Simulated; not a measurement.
# FeNi3: relaxation, part 2 of 2

Where does the structure settle? Runs: cell and atoms relaxed (PAW).

DFT PBEsol.

**3. More of the same log: cell and atoms relaxed by PAW**

Output, continued:

```text
SCF iter   4: F=—  HF=-21864.112582 eV  |F-HF|=—  |Δ(HF+E_count)|=   1.98e-3  Δρ=8.20e-4 (↑3.35e-4 ↓8.20e-4)  dr2=1.93e-4  dr2_m=5.10e-5  M=4.727 μB ∫|m|=5.141 μB  β_m=0.75  ethr=2.81e-7  ⟨swp⟩=2.0  Hψ=7997  notcnv=0
SCF iter   5: F=—  HF=-21864.113733 eV  |F-HF|=—  |Δ(HF+E_count)|=   1.15e-3  Δρ=7.38e-4 (↑3.79e-4 ↓7.38e-4)  dr2=3.12e-4  dr2_m=1.79e-5  M=4.722 μB ∫|m|=5.136 μB  β_m=0.87  ethr=2.75e-7  ⟨swp⟩=2.0  Hψ=7082  notcnv=0
SCF iter   6: F=—  HF=-21864.114222 eV  |F-HF|=—  |Δ(HF+E_count)|=   4.89e-4  Δρ=1.92e-4 (↑1.92e-4 ↓1.17e-4)  dr2=8.54e-6  dr2_m=5.14e-6  M=4.717 μB ∫|m|=5.130 μB  β_m=0.94  ethr=2.75e-7  ⟨swp⟩=2.0  Hψ=9052  notcnv=0
SCF iter   7: F=—  HF=-21864.114233 eV  |F-HF|=—  |Δ(HF+E_count)|=   1.13e-5  Δρ=3.72e-5 (↑2.87e-5 ↓3.72e-5)  dr2=1.59e-6  dr2_m=1.79e-7  M=4.716 μB ∫|m|=5.129 μB  β_m=0.97  ethr=1.22e-8  ⟨swp⟩=2.1  Hψ=7259  notcnv=0
SCF iter   8: F=—  HF=-21864.114234 eV  |F-HF|=—  |Δ(HF+E_count)|=   7.26e-7  Δρ=3.05e-5 (↑6.70e-6 ↓3.05e-5)  dr2=2.37e-7  dr2_m=9.65e-8  M=4.716 μB ∫|m|=5.129 μB  β_m=0.98  ethr=2.28e-9  ⟨swp⟩=2.0  Hψ=7232  notcnv=0
SCF iter   9: F=—  HF=-21864.114235 eV  |F-HF|=—  |Δ(HF+E_count)|=   5.99e-7  Δρ=3.79e-5 (↑1.28e-5 ↓3.79e-5)  dr2=6.17e-7  dr2_m=9.71e-8  M=4.716 μB ∫|m|=5.129 μB  β_m=0.99  ethr=3.38e-10  ⟨swp⟩=2.0  Hψ=8850  notcnv=0
SCF iter  10: F=—  HF=-21864.114235 eV  |F-HF|=—  |Δ(HF+E_count)|=   2.41e-7  Δρ=1.27e-5 (↑6.59e-6 ↓1.27e-5)  dr2=5.15e-8  dr2_m=2.49e-8  M=4.716 μB ∫|m|=5.129 μB  β_m=1.00  ethr=3.38e-10  ⟨swp⟩=2.0  Hψ=8208  notcnv=0
SCF iter  11: F=-21864.114235 eV  HF=-21864.114235 eV  |F-HF|=2.52e-7  |Δ(HF+E_count)|=   1.03e-7  Δρ=2.11e-5 (↑8.60e-6 ↓2.11e-5)  dr2=2.68e-7  dr2_m=1.77e-8  M=4.715 μB ∫|m|=5.129 μB  ethr=7.36e-11  ⟨swp⟩=2.0  Hψ=15493  notcnv=0
SCF 3 converged in 11 iterations: F = -21864.114235 eV  dr2 = 2.68e-7
relax step   3: F+E_penalty+E_count = -21864.11423490 eV  Δ(F+E_penalty+E_count) = -1.371e-2 eV  max|allowed force component| = 1.922e-28 eV/Å  Δτ_max = 0.0000 Å  P = +0.497 GPa  Ω = 42.345 Å³  energy of the carried Pulay correction = +8.858e-4 eV  (11 SCF iters, dr2 threshold 4.00e-7 eV, accepted)
Crystal: 4 atoms, lattice volume = 42.438 Å³
iter 1 solved again at ethr=2.59e-7 eV; its pass at ethr=3.10e-3 eV (dr2=1.82e-4 eV) is discarded
SCF iter   1: F=—  HF=-21864.114360 eV  |F-HF|=—  |Δ(HF+E_count)|=         —  Δρ=5.09e-4 (↑5.09e-4 ↓3.78e-4)  dr2=1.86e-4  dr2_m=9.09e-6  M=4.715 μB ∫|m|=5.131 μB  β_m=0.65  ethr=2.59e-7  ⟨swp⟩=2.0  Hψ=21182  notcnv=0
preconditioner: auto → none  [metal: Δε(μ)=0.001 eV  Ē_g=10.596 eV  σ=0.050 eV  W_gap=0.01  n_scr=6 (ndim 8)  ℏωp=35.1 eV  f_vac=0.000  D(μ)=2.84/eV (n_scr^D=26)]
SCF iter   2: F=—  HF=-21864.114425 eV  |F-HF|=—  |Δ(HF+E_count)|=   6.44e-5  Δρ=6.98e-4 (↑6.04e-4 ↓6.98e-4)  dr2=3.68e-4  dr2_m=4.58e-6  M=4.717 μB ∫|m|=5.131 μB  β_m=0.21  ethr=2.59e-7  ⟨swp⟩=2.0  Hψ=9025  notcnv=0
SCF iter   3: F=—  HF=-21864.114308 eV  |F-HF|=—  |Δ(HF+E_count)|=   1.16e-4  Δρ=2.20e-4 (↑1.49e-4 ↓2.20e-4)  dr2=2.42e-5  dr2_m=1.83e-6  M=4.716 μB ∫|m|=5.131 μB  β_m=0.45  ethr=2.59e-7  ⟨swp⟩=2.0  Hψ=7114  notcnv=0
SCF iter   4: F=—  HF=-21864.114320 eV  |F-HF|=—  |Δ(HF+E_count)|=   1.19e-5  Δρ=7.24e-5 (↑5.76e-5 ↓7.24e-5)  dr2=1.59e-6  dr2_m=1.01e-6  M=4.717 μB ∫|m|=5.131 μB  β_m=0.45  ethr=3.46e-8  ⟨swp⟩=2.0  Hψ=7881  notcnv=0
SCF iter   5: F=—  HF=-21864.114331 eV  |F-HF|=—  |Δ(HF+E_count)|=   1.03e-5  Δρ=5.85e-5 (↑1.98e-5 ↓5.85e-5)  dr2=1.14e-6  dr2_m=3.50e-7  M=4.717 μB ∫|m|=5.132 μB  β_m=0.72  ethr=2.27e-9  ⟨swp⟩=2.0  Hψ=7661  notcnv=0
SCF iter   6: F=—  HF=-21864.114340 eV  |F-HF|=—  |Δ(HF+E_count)|=   9.09e-6  Δρ=1.03e-5 (↑6.56e-6 ↓1.03e-5)  dr2=5.01e-9  dr2_m=2.50e-8  M=4.718 μB ∫|m|=5.133 μB  β_m=0.86  ethr=1.63e-9  ⟨swp⟩=2.0  Hψ=8944  notcnv=0
SCF iter   7: F=-21864.114339 eV  HF=-21864.114340 eV  |F-HF|=2.58e-7  |Δ(HF+E_count)|=   8.15e-8  Δρ=1.88e-5 (↑1.20e-5 ↓1.88e-5)  dr2=2.98e-7  dr2_m=1.70e-8  M=4.718 μB ∫|m|=5.133 μB  ethr=7.16e-12  ⟨swp⟩=1.9  Hψ=17919  notcnv=0
SCF 4 converged in 7 iterations: F = -21864.114339 eV  dr2 = 2.98e-7
relax step   4: F+E_penalty+E_count = -21864.11433944 eV  Δ(F+E_penalty+E_count) = -1.045e-4 eV  max|allowed force component| = 1.749e-28 eV/Å  Δτ_max = 0.0000 Å  P = +0.001 GPa  Ω = 42.438 Å³  energy of the carried Pulay correction = +8.476e-4 eV  (7 SCF iters, dr2 threshold 4.00e-7 eV, accepted)
Initial wavefunctions: pseudopotential atomic-orbital guess (no wavefunctions were taken with the density)
iter 1 solved again at ethr=4.91e-9 eV; its pass at ethr=3.10e-3 eV (dr2=3.43e-6 eV) is discarded
SCF iter   1: F=—  HF=-21864.113457 eV  |F-HF|=—  |Δ(HF+E_count)|=         —  Δρ=4.83e-5 (↑3.39e-5 ↓4.83e-5)  dr2=4.56e-7  dr2_m=8.04e-8  M=4.718 μB ∫|m|=5.133 μB  β_m=0.65  ethr=4.91e-9  ⟨swp⟩=4.1  Hψ=35558  notcnv=0
preconditioner: auto → none  [metal: Δε(μ)=0.002 eV  Ē_g=10.593 eV  σ=0.050 eV  W_gap=0.01  n_scr=6 (ndim 8)  ℏωp=35.1 eV  f_vac=0.000  D(μ)=2.83/eV (n_scr^D=26)]
SCF iter   2: F=—  HF=-21864.113458 eV  |F-HF|=—  |Δ(HF+E_count)|=   2.48e-7  Δρ=3.89e-5 (↑3.89e-5 ↓3.57e-5)  dr2=1.16e-6  dr2_m=6.09e-8  M=4.718 μB ∫|m|=5.133 μB  β_m=0.48  ethr=6.52e-10  ⟨swp⟩=2.0  Hψ=9309  notcnv=0
SCF iter   3: F=—  HF=-21864.113457 eV  |F-HF|=—  |Δ(HF+E_count)|=   2.72e-7  Δρ=2.63e-5 (↑2.00e-5 ↓2.63e-5)  dr2=3.80e-7  dr2_m=5.82e-9  M=4.718 μB ∫|m|=5.133 μB  β_m=0.41  ethr=6.52e-10  ⟨swp⟩=2.0  Hψ=9264  notcnv=0
SCF iter   4: F=—  HF=-21864.113457 eV  |F-HF|=—  |Δ(HF+E_count)|=   6.47e-8  Δρ=6.78e-6 (↑4.16e-6 ↓6.78e-6)  dr2=1.12e-8  dr2_m=3.58e-9  M=4.718 μB ∫|m|=5.133 μB  β_m=0.43  ethr=5.43e-10  ⟨swp⟩=2.2  Hψ=7519  notcnv=0
SCF iter   5: F=—  HF=-21864.113457 eV  |F-HF|=—  |Δ(HF+E_count)|=   2.76e-8  Δρ=6.60e-6 (↑2.03e-6 ↓6.60e-6)  dr2=1.32e-8  dr2_m=3.89e-9  M=4.718 μB ∫|m|=5.132 μB  β_m=0.62  ethr=1.60e-11  ⟨swp⟩=2.0  Hψ=8764  notcnv=0
SCF iter   6: F=—  HF=-21864.113457 eV  |F-HF|=—  |Δ(HF+E_count)|=   4.77e-8  Δρ=3.03e-6 (↑1.35e-6 ↓3.03e-6)  dr2=1.36e-9  dr2_m=1.65e-9  M=4.718 μB ∫|m|=5.132 μB  β_m=0.81  ethr=1.60e-11  ⟨swp⟩=2.0  Hψ=7908  notcnv=0
SCF iter   7: F=—  HF=-21864.113457 eV  |F-HF|=—  |Δ(HF+E_count)|=   8.44e-9  Δρ=6.47e-7 (↑2.97e-7 ↓6.47e-7)  dr2=1.42e-10  dr2_m=6.76e-11  M=4.718 μB ∫|m|=5.132 μB  β_m=0.81  ethr=1.94e-12  ⟨swp⟩=2.0  Hψ=8991  notcnv=0
SCF iter   8: F=—  HF=-21864.113457 eV  |F-HF|=—  |Δ(HF+E_count)|=  5.82e-11  Δρ=2.73e-7 (↑1.32e-7 ↓2.73e-7)  dr2=1.81e-11  dr2_m=1.35e-11  M=4.718 μB ∫|m|=5.132 μB  β_m=0.90  ethr=1.00e-12  ⟨swp⟩=2.1  Hψ=7146  notcnv=0
SCF iter   9: F=—  HF=-21864.113457 eV  |F-HF|=—  |Δ(HF+E_count)|=  7.28e-11  Δρ=1.08e-7 (↑3.54e-8 ↓1.08e-7)  dr2=2.60e-12  dr2_m=1.85e-12  M=4.718 μB ∫|m|=5.132 μB  β_m=0.95  ethr=1.00e-12  ⟨swp⟩=1.0  Hψ=5264  notcnv=0
SCF iter  10: F=-21864.113457 eV  HF=-21864.113457 eV  |F-HF|=2.18e-11  |Δ(HF+E_count)|=  2.55e-11  Δρ=2.05e-7 (↑2.65e-8 ↓2.05e-7)  dr2=2.44e-11  dr2_m=3.20e-12  M=4.718 μB ∫|m|=5.132 μB  ethr=1.00e-12  ⟨swp⟩=2.9  Hψ=16077  notcnv=0
SCF 5 converged in 10 iterations: F = -21864.113457 eV  dr2 = 2.44e-11
relax step   5: F+E_penalty+E_count = -21864.11345726 eV  Δ(F+E_penalty+E_count) = +8.822e-4 eV  max|allowed force component| = 1.094e-28 eV/Å  Δτ_max = 0.0000 Å  P = +0.014 GPa  Ω = 42.438 Å³  stress off target by 1.37e-2 GPa  SCF on the basis re-selected at this cell (its energy is not comparable with the rows above)  (10 SCF iters)
basis re-selected at this cell: Δ(F+E_penalty+E_count) = +8.822e-4 eV, ΔP = +0.013 GPa vs the last step (what re-selecting the basis moved, of the pressure what is left beyond the Pulay correction that the steps carried, after the strain that the cell walked since its last selection, with what the two solves' SCF thresholds leave and, on support functions, any second-order correction that the steps lacked; it is no measure of the basis error at this ecutwfc). This SCF's stress stands 1.37e-2 GPa from its target on what of the cell is left free (relax.cell.stress_tol is 5.00e-2 GPa) and its largest allowed force component is 1.09e-28 eV/Å (relax.f_tol is 2.00e-3 eV/Å): within both
SCF converged after 10 iterations
Magnetization: 4.7181 μB (37.3590 up, 32.6410 down)
Absolute magnetization: 5.1351 μB (∫|ρ↑−ρ↓|, with the PAW one-centre terms)
Spin contamination: 0.0887 ħ² per cell (⟨S²⟩ above its minimum at these occupations)
Per-site moments (μB) at R_I (Å): [(2.8314902095258496, 1.017401413109037), (0.6685571551780544, 1.017401413109037), (0.6685571551780554, 1.017401413109037), (0.6685571551780546, 1.017401413109037)]
Free energy (F): -21864.113457 eV
Harris-Foulkes:  -21864.113457 eV  (|F-HF|=2.18e-11)
Internal energy: -21864.090226 eV  (E = F + TS)
E sigma→0 (E₀):  -21864.101842 eV
Entropy (-TS):   -0.023231 eV (-5.808 meV/atom)
Fermi energy:    19.201397 eV
--- Per-component energies (eV) ---
  E_band       = -1017.264953
  E_kinetic    = 1199.271956
  E_local      = -12190.771074  (includes V_loc(G=0)·N_el)
  E_nonlocal   = 2127.764118
  E_hartree    = 5095.434386
  E_xc         = -371.961954
  E_vxc        = -481.285518  (∫ρ·V_xc dr)
  E_paw        = -6117.506683  (= ΣΔE_a)
  E_vpaw       = -1863.115718  (= ΣTr[D̂ρ^β])
  E_aug_tail   = 0.002613  (compensation charges beyond the density's cutoff)
  E_ewald      = -11607.094656
  E_core_change = 0.771068  (= ΣΔE_core)
  E_smearing   = -0.023231  (= −TS)
  E_closure    = -0.000000  (closes the sum)
  Σ components = -21864.113457   (vs F -21864.113457, Δ=0.00e0)
--- Forces (eV/Å), atoms counted from 1 ---
  atom   1  Fe    -0.00000000     0.00000000    -0.00000000
  atom   2  Ni     0.00000000    -0.00000000    -0.00000000
  atom   3  Ni     0.00000000     0.00000000    -0.00000000
  atom   4  Ni    -0.00000000    -0.00000000     0.00000000
  max |Σ_I F_I| component: 1.51e-28 eV/Å
--- Stress (GPa, compression-positive) ---
        0.013736       0.000000      -0.000000
        0.000000       0.013736      -0.000000
       -0.000000      -0.000000       0.013736
  P = ⅓ Tr σ = 0.0137 GPa (0.137 kbar)
--- Relaxed structure (4 steps of the walk, 4 accepted, 1 SCFs on fresh bases) ---
  F+E_penalty+E_count = -21864.11345726 eV   max|allowed force component| = 1.094e-28 eV/Å   (the final SCF, on the basis selected at the relaxed cell)
  cell:  # Å, volume = 42.4375 Å³
    - [3.4880554589002477, -7.503102075008606e-34, 2.5679065925163143e-34]
    - [-7.503102075008606e-34, 3.4880554589002477, -2.246918268451775e-34]
    - [0.0, -2.246918268451775e-34, 3.4880554589002477]
  atoms:
    - { symbol: Fe, position: [-2.8295867776001776e-37, 2.8295867780698404e-37, 2.4758884305048646e-37] }
    - { symbol: Ni, position: [5.659173555338225e-37, 0.49999999999999994, 0.49999999999999994] }
    - { symbol: Ni, position: [0.49999999999999994, -8.488760333797834e-37, 0.49999999999999994] }
    - { symbol: Ni, position: [0.49999999999999994, 0.49999999999999994, 3.890681819447083e-37] }
```

Wall time 44 s (2 threads of Arm Neoverse V2, shared host); peak memory 0.47 GiB.

Step by step:

```tsv
step	energy from step 1 (eV/cell)	largest force component (eV/Å)	pressure (GPa)	volume (Å³)
1	0.0000	0.0000	-9.72	44.55
2	-0.0543	0.0000	-4.59	43.36
3	-0.0680	0.0000	0.50	42.34
4	-0.0681	0.0000	0.00	42.44
5	-0.0672	0.0000	0.01	42.44
```

Step 1 is the start. Step 5 repeats the geometry before on a plane-wave basis chosen anew for that cell, so the energy can jump there without any move; the table keeps such jumps.

| input's cell | before | after | change |
| --- | --- | --- | --- |
| a (Å) | 3.545 | 3.488 | -1.6 % |
| b (Å) | 3.545 | 3.488 | -1.6 % |
| c (Å) | 3.545 | 3.488 | -1.6 % |
| volume (Å³/atom) | 11.14 | 10.61 | -4.7 % |

**4. Outcome**

This closing draws on all 2 parts. Changes of volume or cell count from the first structure of part 1.

```
quantity                                                                      value
    cell  a = 3.488 Å, b = 3.488 Å, c = 3.488 Å, α = 90.00°, β = 90.00°, γ = 90.00°
  volume                                                             10.609 Å³/atom
```

What this shows: The volume changes by -4.7 %. Cautions: frozen-core PAW files fitted under PBE, their cores solved anew for the functional of the run; a lower magnetic state may exist.
